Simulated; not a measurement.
**RbBr: single points about a listed cell**

A set of self-consistent runs on RbBr under moves of single atoms, further strains and shifts, swapped elements, distortions that keep the symmetry, other functionals, to map its energy surface near the listed cell.

Computed with an electronic-structure code (DFT PBEsol, scalar-relativistic, plane waves, PAW, unless a step's input says otherwise).

## Step 1: The system as given

The structure is cubic, space group Fm-3m (No. 225). Conventional cell: a = 6.855 Å, b = 6.855 Å, c = 6.855 Å, α = 90.00°, β = 90.00°, γ = 90.00°. Rb (site symmetry m-3m) is surrounded by 6 Br at 3.43 Å. Around Br (site symmetry m-3m) lie 6 Rb at 3.43 Å.

Structure file:

```xyz
2
Lattice="0.0000 3.4275 3.4275 3.4275 0.0000 3.4275 3.4275 3.4275 0.0000" Properties=species:S:1:pos:R:3 pbc="T T T"
Rb    0.0000    0.0000    0.0000
Br    3.4275    3.4275    3.4275
```

The structure comes from the Crystallography Open Database.

## Step 2: A distortion that keeps the symmetry

The change: strain xx, yy, zz, yz, xz, xy = -1.7, -1.7, -1.7, +0.0, +0.0, +0.0 %.

The input, input.yaml:

```yaml
crystal:
  lattice:
    - [0.0, 3.368169975, 3.368169975]
    - [3.368169975, 0.0, 3.368169975]
    - [3.368169975, 3.368169975, 0.0]
  atoms:
    - { symbol: Rb, position: [0.0, 0.0, 0.0] }
    - { symbol: Br, position: [0.5, 0.5, 0.5] }
basis:
  ecutwfc: 420
kpoints:
  mp_grid: { grid: [6, 6, 6] }
hamiltonian:
  xc: pbesol
scf:
  occupations: { method: gaussian, width: 0.02 }
output:
  forces: true
  stress: true
  eigenvalues: true
```

Command:

```console
$ dft run input.yaml --threads 1 --pin off --max-ram 1331MiB --backend cpu --events-out ev --progress --plain --runs-dir out
```

Log, cut to the lines that bear on the results:

```text
Warning: RAYON_NUM_THREADS=1 ignored (pool sized by the plan → 1); use --threads N
[...]
Pseudopotentials: kind: paw
Pseudopotential: Rb, paw, valence charge 9, recommended cutoff 420 eV (normal), Rb.paw
Pseudopotential: Br, paw, valence charge 7, recommended cutoff 420 eV (normal), Br.paw
Functional definition: PBEsol
[...]
Crystal: 2 atoms, lattice volume = 76.421 Å³
Basis set: ecut = 420 eV, 1459 PW (Γ), exchange–correlation on 64×64×64 points (8 copies of the dense FFT grid, shifted against one another)
Bands: 12, of which v1, the nominal top of the filled ones, is band 8 counted from 1 (7 counted from 0)
Symmetry: 48 space group operations
Space group: Fm-3m (ITA 225), of the structure as read, at distance tolerance 4.2e-5 Å
k-points: 16 of 216
[...]
SCF iter   1: F=—  HF=-5956.942052 eV  |F-HF|=—  |Δ(HF+E_count)|=         —  Δρ=1.53e-3  dr2=2.63e-3  ethr=1.77e-3  ⟨swp⟩=8.4  Hψ=1405  notcnv=0
[...]
SCF iter   6: F=-5956.941765 eV  HF=-5956.941765 eV  |F-HF|=9.28e-11  |Δ(HF+E_count)|=   8.82e-9  Δρ=5.29e-7  dr2=1.44e-10  ethr=2.87e-11  ⟨swp⟩=2.4  Hψ=698  notcnv=0
[...]
SCF converged after 6 iterations
Free energy (F): -5956.941765 eV
[...]
E sigma→0 (E₀):  -5956.941765 eV
Fermi energy:    3.651270 eV
[...]
--- Forces (eV/Å), atoms counted from 1 ---
  atom   1  Rb    -0.00000000     0.00000000    -0.00000000
  atom   2  Br     0.00000000    -0.00000000    -0.00000000
[...]
--- Stress (GPa, compression-positive) ---
        0.750215       0.000000       0.000000
        0.000000       0.750215      -0.000000
        0.000000      -0.000000       0.750215
  P = ⅓ Tr σ = 0.7502 GPa (7.502 kbar)
--- Band table (eV; the first three rows and the last of 16) ---
  k-point 0: bands = ["-22.7670", "-10.7671", "-6.8547", "-6.8547", "-6.8547", "1.4831", "1.4831", "1.4831", "5.8193", "8.6901", "8.6901", "8.6901"]
[...]
```

It took 1.4 s on 1 thread of an Arm CPU, shared host; peak memory 0.29 GiB.

## Step 3: A single atom displaced

What differs from the listed cell: atom 2 (Br) moved by 0.04 Å.

The input, input.yaml:

```yaml
crystal:
  lattice:
    - [0.0, 3.4275, 3.4275]
    - [3.4275, 0.0, 3.4275]
    - [3.4275, 3.4275, 0.0]
  atoms:
    - { symbol: Rb, position: [0.0, 0.0, 0.0] }
    - { symbol: Br, position: [0.4996630197, 0.5071378556, 0.5036046681] }
basis:
  ecutwfc: 420
kpoints:
  mp_grid: { grid: [6, 6, 6] }
hamiltonian:
  xc: pbesol
scf:
  occupations: { method: gaussian, width: 0.02 }
output:
  forces: true
  stress: true
  eigenvalues: true
  populations: true
```

Command:

```console
$ dft run input.yaml --threads 1 --pin off --max-ram 1331MiB --backend cpu --events-out ev --progress --plain --runs-dir out
```

Log, cut to the lines that bear on the results:

```text
Warning: RAYON_NUM_THREADS=1 ignored (pool sized by the plan → 1); use --threads N
[...]
[... 4 set-up lines as earlier in the session ...]
[...]
Crystal: 2 atoms, lattice volume = 80.531 Å³
Basis set: ecut = 420 eV, 1591 PW (Γ), exchange–correlation on 72×72×72 points (8 copies of the dense FFT grid, shifted against one another)
Bands: 12, of which v1, the nominal top of the filled ones, is band 8 counted from 1 (7 counted from 0)
Symmetry: 1 space group operations
Space group: P1 (ITA 1), of the structure as read, at distance tolerance 4.3e-5 Å
k-points: 112 of 216 (time reversal used)
[...]
SCF iter   1: F=—  HF=-5956.949162 eV  |F-HF|=—  |Δ(HF+E_count)|=         —  Δρ=1.42e-3  dr2=2.41e-3  ethr=1.77e-3  ⟨swp⟩=8.3  Hψ=9790  notcnv=0
[...]
SCF iter   6: F=-5956.948938 eV  HF=-5956.948938 eV  |F-HF|=2.95e-10  |Δ(HF+E_count)|=   1.20e-8  Δρ=6.54e-7  dr2=5.04e-10  ethr=2.92e-11  ⟨swp⟩=2.5  Hψ=4920  notcnv=0
[...]
SCF converged after 6 iterations
Free energy (F): -5956.948938 eV
[...]
E sigma→0 (E₀):  -5956.948938 eV
Fermi energy:    3.226415 eV
[...]
--- Forces (eV/Å), atoms counted from 1 ---
  atom   1  Rb     0.03982063     0.01204048     0.02511189
  atom   2  Br    -0.03983321    -0.01204699    -0.02512136
[...]
--- Stress (GPa, compression-positive) ---
       -0.041514      -0.001594      -0.003321
       -0.001594      -0.063290      -0.001007
       -0.003321      -0.001007      -0.055901
  P = ⅓ Tr σ = -0.0536 GPa (-0.536 kbar)
--- Band table (eV; the first three rows and the last of 112) ---
  k-point 0: bands = ["-23.2355", "-11.0747", "-7.3179", "-7.3177", "-7.3175", "1.1193", "1.1193", "1.1194", "5.3334", "8.3271", "8.3286", "8.3306"]
[...]
--- Löwdin populations: 2 sites ---
  site symbol       q [e]
     0     Rb      8.2793
     1     Br      7.6639
  spilling = 0.003552 (of n_electrons = 16.000000)
```

Wall time 16 s (1 thread of an Arm CPU, shared host); peak memory 0.41 GiB.

Site by site:

```csv
atom,Löwdin electrons
Rb1,8.28
Br2,7.66
```

## Step 4: A single atom displaced

What differs from the listed cell: atom 2 (Br) moved by 0.15 Å.

input.yaml, as its differences from that of step 3:

```diff
@@ -7,3 +7,3 @@
     - { symbol: Rb, position: [0.0, 0.0, 0.0] }
-    - { symbol: Br, position: [0.4996630197, 0.5071378556, 0.5036046681] }
+    - { symbol: Br, position: [0.5218818381, 0.4781181619, 0.5218818381] }
 basis:
@@ -20,2 +20 @@
   eigenvalues: true
-  populations: true
```

Command:

```console
$ dft run input.yaml --threads 1 --pin off --max-ram 1331MiB --backend cpu --events-out ev --progress --plain --runs-dir out
```

Log, cut to the lines that bear on the results:

```text
Warning: RAYON_NUM_THREADS=1 ignored (pool sized by the plan → 1); use --threads N
[...]
[... 4 set-up lines as earlier in the session ...]
[...]
Crystal: 2 atoms, lattice volume = 80.531 Å³
Basis set: ecut = 420 eV, 1591 PW (Γ), exchange–correlation on 72×72×72 points (8 copies of the dense FFT grid, shifted against one another)
Bands: 12, of which v1, the nominal top of the filled ones, is band 8 counted from 1 (7 counted from 0)
Symmetry: 8 space group operations
Space group: I4mm (ITA 107), of the structure as read, at distance tolerance 4.3e-5 Å
k-points: 30 of 216 (time reversal used)
[...]
SCF iter   1: F=—  HF=-5956.937676 eV  |F-HF|=—  |Δ(HF+E_count)|=         —  Δρ=1.42e-3  dr2=2.45e-3  ethr=1.77e-3  ⟨swp⟩=8.1  Hψ=2621  notcnv=0
[...]
SCF iter   6: F=-5956.937462 eV  HF=-5956.937462 eV  |F-HF|=4.27e-11  |Δ(HF+E_count)|=   1.34e-8  Δρ=9.93e-7  dr2=8.87e-10  ethr=3.56e-11  ⟨swp⟩=2.6  Hψ=1339  notcnv=0
[...]
SCF converged after 6 iterations
Free energy (F): -5956.937462 eV
[...]
E sigma→0 (E₀):  -5956.937462 eV
Fermi energy:    3.223950 eV
[...]
--- Forces (eV/Å), atoms counted from 1 ---
  atom   1  Rb    -0.00000000     0.17345816     0.00000000
  atom   2  Br    -0.00000000    -0.17347902     0.00000000
[...]
--- Stress (GPa, compression-positive) ---
       -0.088314      -0.000000       0.000000
       -0.000000       0.314808       0.000000
        0.000000       0.000000      -0.088314
  P = ⅓ Tr σ = 0.0461 GPa (0.461 kbar)
--- Band table (eV; the first three rows and the last of 30) ---
  k-point 0: bands = ["-23.2312", "-11.0787", "-7.3167", "-7.3132", "-7.3132", "1.1107", "1.1107", "1.1143", "5.3336", "8.3388", "8.3486", "8.3486"]
[...]
```

Run time: 3.7 s. Hardware: 1 thread of an Arm CPU, shared host; peak memory 0.32 GiB.

## Step 5: A distortion that keeps the symmetry

What differs from the listed cell: strain xx, yy, zz, yz, xz, xy = +0.1, +0.1, +0.1, +0.0, +0.0, +0.0 %.

The input, input.yaml:

```yaml
crystal:
  lattice:
    - [0.0, 3.431373075, 3.431373075]
    - [3.431373075, 0.0, 3.431373075]
    - [3.431373075, 3.431373075, 0.0]
  atoms:
    - { symbol: Rb, position: [0.0, 0.0, 0.0] }
    - { symbol: Br, position: [0.5, 0.5, 0.5] }
basis:
  ecutwfc: 420
kpoints:
  mp_grid: { grid: [6, 6, 6] }
hamiltonian:
  xc: pbesol
scf:
  occupations: { method: gaussian, width: 0.02 }
output:
  forces: true
  stress: true
  eigenvalues: true
```

Command:

```console
$ dft run input.yaml --threads 1 --pin off --max-ram 1331MiB --backend cpu --events-out ev --progress --plain --runs-dir out
```

Log, cut to the lines that bear on the results:

```text
Warning: RAYON_NUM_THREADS=1 ignored (pool sized by the plan → 1); use --threads N
[...]
[... 4 set-up lines as earlier in the session ...]
[...]
Crystal: 2 atoms, lattice volume = 80.804 Å³
Basis set: ecut = 420 eV, 1591 PW (Γ), exchange–correlation on 72×72×72 points (8 copies of the dense FFT grid, shifted against one another)
Bands: 12, of which v1, the nominal top of the filled ones, is band 8 counted from 1 (7 counted from 0)
[... 1 set-up line as earlier in the session ...]
Space group: Fm-3m (ITA 225), of the structure as read, at distance tolerance 4.3e-5 Å
k-points: 16 of 216
[...]
SCF iter   1: F=—  HF=-5956.950083 eV  |F-HF|=—  |Δ(HF+E_count)|=         —  Δρ=1.43e-3  dr2=2.51e-3  ethr=1.77e-3  ⟨swp⟩=8.1  Hψ=1397  notcnv=0
[...]
SCF iter   6: F=-5956.949885 eV  HF=-5956.949885 eV  |F-HF|=3.27e-11  |Δ(HF+E_count)|=   1.33e-8  Δρ=4.13e-7  dr2=5.11e-11  ethr=2.84e-11  ⟨swp⟩=2.2  Hψ=694  notcnv=0
[...]
SCF converged after 6 iterations
Free energy (F): -5956.949885 eV
[...]
E sigma→0 (E₀):  -5956.949885 eV
Fermi energy:    3.200346 eV
[...]
--- Forces (eV/Å), atoms counted from 1 ---
  atom   1  Rb    -0.00000000     0.00000000     0.00000000
  atom   2  Br     0.00000000    -0.00000000    -0.00000000
[...]
--- Stress (GPa, compression-positive) ---
       -0.108776      -0.000000       0.000000
        0.000000      -0.108776       0.000000
        0.000000       0.000000      -0.108776
  P = ⅓ Tr σ = -0.1088 GPa (-1.088 kbar)
--- Band table (eV; the first three rows and the last of 16) ---
  k-point 0: bands = ["-23.2657", "-11.0935", "-7.3474", "-7.3474", "-7.3474", "1.0975", "1.0975", "1.0975", "5.3031", "8.3042", "8.3042", "8.3042"]
[...]
```

It took 1.6 s on 1 thread of an Arm CPU, shared host; peak memory 0.3 GiB.

## Step 6: A change within a subgroup

What differs from the listed cell: strain xx, yy, zz, yz, xz, xy = -1.3, -1.3, +0.2, +0.0, +0.0, +0.5 %; atoms moved by 0.03 Å root mean square, at most 0.03 Å.

The input, input.yaml:

```yaml
crystal:
  lattice:
    - [0.016212075, 3.383628, 3.4350405]
    - [3.38369655, 0.016143525, 3.43510905]
    - [3.399840075, 3.399840075, 0.0]
  atoms:
    - { symbol: Rb, position: [0.0075233286, -0.0033807316, -0.0020712985] }
    - { symbol: Br, position: [0.4924766714, 0.5033807316, 0.5020712985] }
basis:
  ecutwfc: 420
kpoints:
  mp_grid: { grid: [6, 6, 6] }
hamiltonian:
  xc: pbesol
scf:
  occupations: { method: gaussian, width: 0.02 }
output:
  forces: true
  stress: true
  eigenvalues: true
```

Command:

```console
$ dft run input.yaml --threads 1 --pin off --max-ram 1331MiB --backend cpu --events-out ev --progress --plain --runs-dir out
```

Log, cut to the lines that bear on the results:

```text
Warning: RAYON_NUM_THREADS=1 ignored (pool sized by the plan → 1); use --threads N
[...]
[... 4 set-up lines as earlier in the session ...]
[...]
Crystal: 2 atoms, lattice volume = 78.656 Å³
Basis set: ecut = 420 eV, 1485 PW (Γ), exchange–correlation on 72×72×72 points (8 copies of the dense FFT grid, shifted against one another)
Bands: 12, of which v1, the nominal top of the filled ones, is band 8 counted from 1 (7 counted from 0)
Symmetry: 2 space group operations
Space group: Cm (ITA 8), of the structure as read, at distance tolerance 4.3e-5 Å
k-points: 68 of 216 (time reversal used)
[...]
SCF iter   1: F=—  HF=-5956.945611 eV  |F-HF|=—  |Δ(HF+E_count)|=         —  Δρ=1.49e-3  dr2=2.61e-3  ethr=1.77e-3  ⟨swp⟩=8.3  Hψ=5985  notcnv=0
[...]
SCF iter   6: F=-5956.945384 eV  HF=-5956.945384 eV  |F-HF|=3.25e-10  |Δ(HF+E_count)|=   1.16e-8  Δρ=6.60e-7  dr2=4.91e-10  ethr=2.81e-11  ⟨swp⟩=2.3  Hψ=2959  notcnv=0
[...]
SCF converged after 6 iterations
Free energy (F): -5956.945384 eV
[...]
E sigma→0 (E₀):  -5956.945384 eV
Fermi energy:    3.420261 eV
[...]
--- Forces (eV/Å), atoms counted from 1 ---
  atom   1  Rb     0.04823120    -0.04823120    -0.02849526
  atom   2  Br    -0.04824156     0.04824156     0.02850544
[...]
--- Stress (GPa, compression-positive) ---
        0.467568      -0.029442       0.004538
       -0.029442       0.467568      -0.004538
        0.004538      -0.004538      -0.019598
  P = ⅓ Tr σ = 0.3052 GPa (3.052 kbar)
--- Band table (eV; the first three rows and the last of 68) ---
  k-point 0: bands = ["-23.0261", "-10.9394", "-7.1136", "-7.1116", "-7.1082", "1.2664", "1.2779", "1.2936", "5.5470", "8.4282", "8.4822", "8.5665"]
[...]
```

Wall time 7.8 s (1 thread of an Arm CPU, shared host); peak memory 0.37 GiB.

## Step 7: Another functional, on a distorted cell: LDA

What differs from the listed cell: strain xx, yy, zz, yz, xz, xy = -3.4, -3.4, -3.4, +0.0, +0.0, +0.0 %.

The input, input.yaml:

```yaml
crystal:
  lattice:
    - [0.0, 3.310108125, 3.310108125]
    - [3.310108125, 0.0, 3.310108125]
    - [3.310108125, 3.310108125, 0.0]
  atoms:
    - { symbol: Rb, position: [0.0, 0.0, 0.0] }
    - { symbol: Br, position: [0.5, 0.5, 0.5] }
basis:
  ecutwfc: 420
kpoints:
  mp_grid: { grid: [6, 6, 6] }
hamiltonian:
  xc: lda
scf:
  occupations: { method: gaussian, width: 0.02 }
output:
  forces: true
  stress: true
  eigenvalues: true
```

Command:

```console
$ dft run input.yaml --threads 1 --pin off --max-ram 1331MiB --backend cpu --events-out ev --progress --plain --runs-dir out
```

Log, cut to the lines that bear on the results:

```text
Warning: RAYON_NUM_THREADS=1 ignored (pool sized by the plan → 1); use --threads N
[...]
[... 3 set-up lines as earlier in the session ...]
Functional definition: SPW92
[...]
Crystal: 2 atoms, lattice volume = 72.536 Å³
Basis set: ecut = 420 eV, 1411 PW (Γ)
Bands: 12, of which v1, the nominal top of the filled ones, is band 8 counted from 1 (7 counted from 0)
[... 2 set-up lines as earlier in the session ...]
k-points: 16 of 216
[...]
SCF iter   1: F=—  HF=-5868.126461 eV  |F-HF|=—  |Δ(HF+E_count)|=         —  Δρ=4.19e-3  dr2=8.44e-3  ethr=1.77e-3  ⟨swp⟩=8.3  Hψ=1387  notcnv=0
[...]
SCF iter   6: F=-5868.124844 eV  HF=-5868.124844 eV  |F-HF|=2.41e-10  |Δ(HF+E_count)|=  8.60e-10  Δρ=6.65e-7  dr2=3.12e-10  ethr=8.27e-11  ⟨swp⟩=3.4  Hψ=858  notcnv=0
[...]
SCF converged after 6 iterations
Free energy (F): -5868.124844 eV
[...]
E sigma→0 (E₀):  -5868.124844 eV
Fermi energy:    3.790836 eV
[...]
--- Forces (eV/Å), atoms counted from 1 ---
  atom   1  Rb    -0.00000000     0.00000000     0.00000000
  atom   2  Br     0.00000000    -0.00000000    -0.00000000
[...]
--- Stress (GPa, compression-positive) ---
        0.416410      -0.000000      -0.000000
       -0.000000       0.416410       0.000000
       -0.000000       0.000000       0.416410
  P = ⅓ Tr σ = 0.4164 GPa (4.164 kbar)
--- Band table (eV; the first three rows and the last of 16) ---
  k-point 0: bands = ["-22.4737", "-10.6857", "-6.5573", "-6.5573", "-6.5573", "1.6828", "1.6828", "1.6828", "5.8988", "8.7271", "8.7271", "8.7271"]
[...]
```

It took 1.2 s on 1 thread of an Arm CPU, shared host; peak memory 0.27 GiB.

## Step 8: One element swapped, cell strained: Rb → Li, first probe

What differs from the listed cell: Li takes all sites of Rb, and lengths are scaled by 0.838 as a first guess of the size; strain xx, yy, zz, yz, xz, xy = -0.9, -0.9, -0.9, +0.0, +0.0, +0.0 %.

The input, input.yaml:

```yaml
crystal:
  lattice:
    - [0.0, 2.8440475624, 2.8440475624]
    - [2.8440475624, 0.0, 2.8440475624]
    - [2.8440475624, 2.8440475624, 0.0]
  atoms:
    - { symbol: Li, position: [0.0, 0.0, 0.0] }
    - { symbol: Br, position: [0.5, 0.5, 0.5] }
basis:
  ecutwfc: 420
kpoints:
  mp_grid: { grid: [6, 6, 6] }
hamiltonian:
  xc: pbesol
scf:
  occupations: { method: gaussian, width: 0.1 }
output:
  forces: true
  stress: true
  eigenvalues: true
```

Command:

```console
$ dft run input.yaml --threads 1 --pin off --max-ram 1331MiB --backend cpu --events-out ev --progress --plain --runs-dir out
```

Log, cut to the lines that bear on the results:

```text
[...]
SCF converged after 6 iterations
Free energy (F): -2942.516066 eV
[...]
E sigma→0 (E₀):  -2942.516066 eV
Fermi energy:    3.329961 eV
[...]
--- Forces (eV/Å), atoms counted from 1 ---
  atom   1  Li    -0.00000000     0.00000000     0.00000000
  atom   2  Br     0.00000000    -0.00000000    -0.00000000
[...]
--- Stress (GPa, compression-positive) ---
       -3.099932      -0.000000      -0.000000
       -0.000000      -3.099932      -0.000000
        0.000000      -0.000000      -3.099932
  P = ⅓ Tr σ = -3.0999 GPa (-30.999 kbar)
--- Band table (eV; the first three rows and the last of 16) ---
  k-point 0: bands = ["-42.7417", "-12.0085", "1.1404", "1.1404", "1.1404", "5.5170", "11.4477", "11.4477", "11.4477"]
[...]
```

It took 0.78 s on 1 thread of an Arm CPU, shared host; peak memory 0.26 GiB.

## Step 9: Substitution of an element, cell strained: Rb → Li

input.yaml, as its differences from that of step 8:

```diff
@@ -11,3 +11,3 @@
 kpoints:
-  mp_grid: { grid: [6, 6, 6] }
+  mp_grid: { grid: [8, 8, 8] }
 hamiltonian:
@@ -15,3 +15,3 @@
 scf:
-  occupations: { method: gaussian, width: 0.1 }
+  occupations: { method: gaussian, width: 0.02 }
 output:
@@ -20 +20,2 @@
   eigenvalues: true
+  populations: true
```

Command:

```console
$ dft run input.yaml --threads 1 --pin off --max-ram 1331MiB --backend cpu --events-out ev --progress --plain --runs-dir out
```

Log, cut to the lines that bear on the results:

```text
Warning: RAYON_NUM_THREADS=1 ignored (pool sized by the plan → 1); use --threads N
[...]
[... 1 set-up line as earlier in the session ...]
Pseudopotential: Li, paw, valence charge 3, recommended cutoff 420 eV (normal), Li.paw
[... 2 set-up lines as earlier in the session ...]
[...]
Crystal: 2 atoms, lattice volume = 46.009 Å³
Basis set: ecut = 420 eV, 893 PW (Γ), exchange–correlation on 54×54×54 points (8 copies of the dense FFT grid, shifted against one another)
Bands: 9, of which v1, the nominal top of the filled ones, is band 5 counted from 1 (4 counted from 0)
[... 1 set-up line as earlier in the session ...]
Space group: Fm-3m (ITA 225), of the structure as read, at distance tolerance 3.6e-5 Å
k-points: 29 of 512
[...]
SCF iter   1: F=—  HF=-2942.517121 eV  |F-HF|=—  |Δ(HF+E_count)|=         —  Δρ=1.71e-3  dr2=1.69e-3  ethr=1.77e-3  ⟨swp⟩=6.8  Hψ=1946  notcnv=0
[...]
SCF iter   6: F=-2942.516274 eV  HF=-2942.516274 eV  |F-HF|=3.02e-9  |Δ(HF+E_count)|=   7.06e-9  Δρ=2.30e-6  dr2=5.00e-9  ethr=8.06e-10  ⟨swp⟩=2.7  Hψ=956  notcnv=0
[...]
SCF converged after 6 iterations
Free energy (F): -2942.516274 eV
[...]
E sigma→0 (E₀):  -2942.516274 eV
Fermi energy:    3.328505 eV
[...]
--- Forces (eV/Å), atoms counted from 1 ---
  atom   1  Li    -0.00000000     0.00000000     0.00000000
  atom   2  Br     0.00000000    -0.00000000     0.00000000
[...]
--- Stress (GPa, compression-positive) ---
       -3.103464      -0.000000      -0.000000
       -0.000000      -3.103464       0.000000
       -0.000000       0.000000      -3.103464
  P = ⅓ Tr σ = -3.1035 GPa (-31.035 kbar)
--- Band table (eV; the first three rows and the last of 29) ---
  k-point 0: bands = ["-42.7414", "-12.0088", "1.1400", "1.1400", "1.1400", "5.5169", "11.4476", "11.4476", "11.4476"]
[...]
--- Löwdin populations: 2 sites ---
  site symbol       q [e]
     0     Li      2.3759
     1     Br      7.5598
  spilling = 0.006431 (of n_electrons = 10.000000)
```

It took 1.4 s on 1 thread of an Arm CPU, shared host; peak memory 0.27 GiB.

Site by site:

| atom | Löwdin electrons |
| --- | --- |
| Li1 | 2.38 |
| Br2 | 7.56 |

## Step 10: All points side by side

```
step                                                case  energy (meV/atom)  pressure (GPa)  largest force (eV/Å)  gap on the mesh (eV)
   2                a distortion that keeps the symmetry               +0.0             0.8                  0.00                  4.34
   3                             a single atom displaced               -3.6            -0.1                  0.05                  4.21
   4                             a single atom displaced               +2.2             0.0                  0.17                  4.22
   5                a distortion that keeps the symmetry               -4.1            -0.1                  0.00                  4.21
   6                          a change within a subgroup               -1.8             0.3                  0.07                  4.25
   7        another functional, on a distorted cell: LDA                n/a             0.4                  0.00                  4.22
   9  substitution of an element, cell strained: Rb → Li                n/a            -3.1                  0.00                  4.38
```

Energies are counted from step 2, with the smearing taken to zero. Other atoms or functionals have another zero of energy (n/a). 

What this shows: Among the distorted cells of the listed formula and level the largest force, 0.17 eV/Å, comes in step 4, shared by 2 atoms. The pressure is 0.8 GPa in the smallest cell and -0.1 GPa in the largest; between them shape and moved atoms count too. Among the distorted cells of the listed formula and level the gap runs from 4.21 eV to 4.34 eV.

The gaps are Kohn-Sham values of a semilocal functional, not quasiparticle or optical gaps. Such gaps usually fall short of the measured ones.
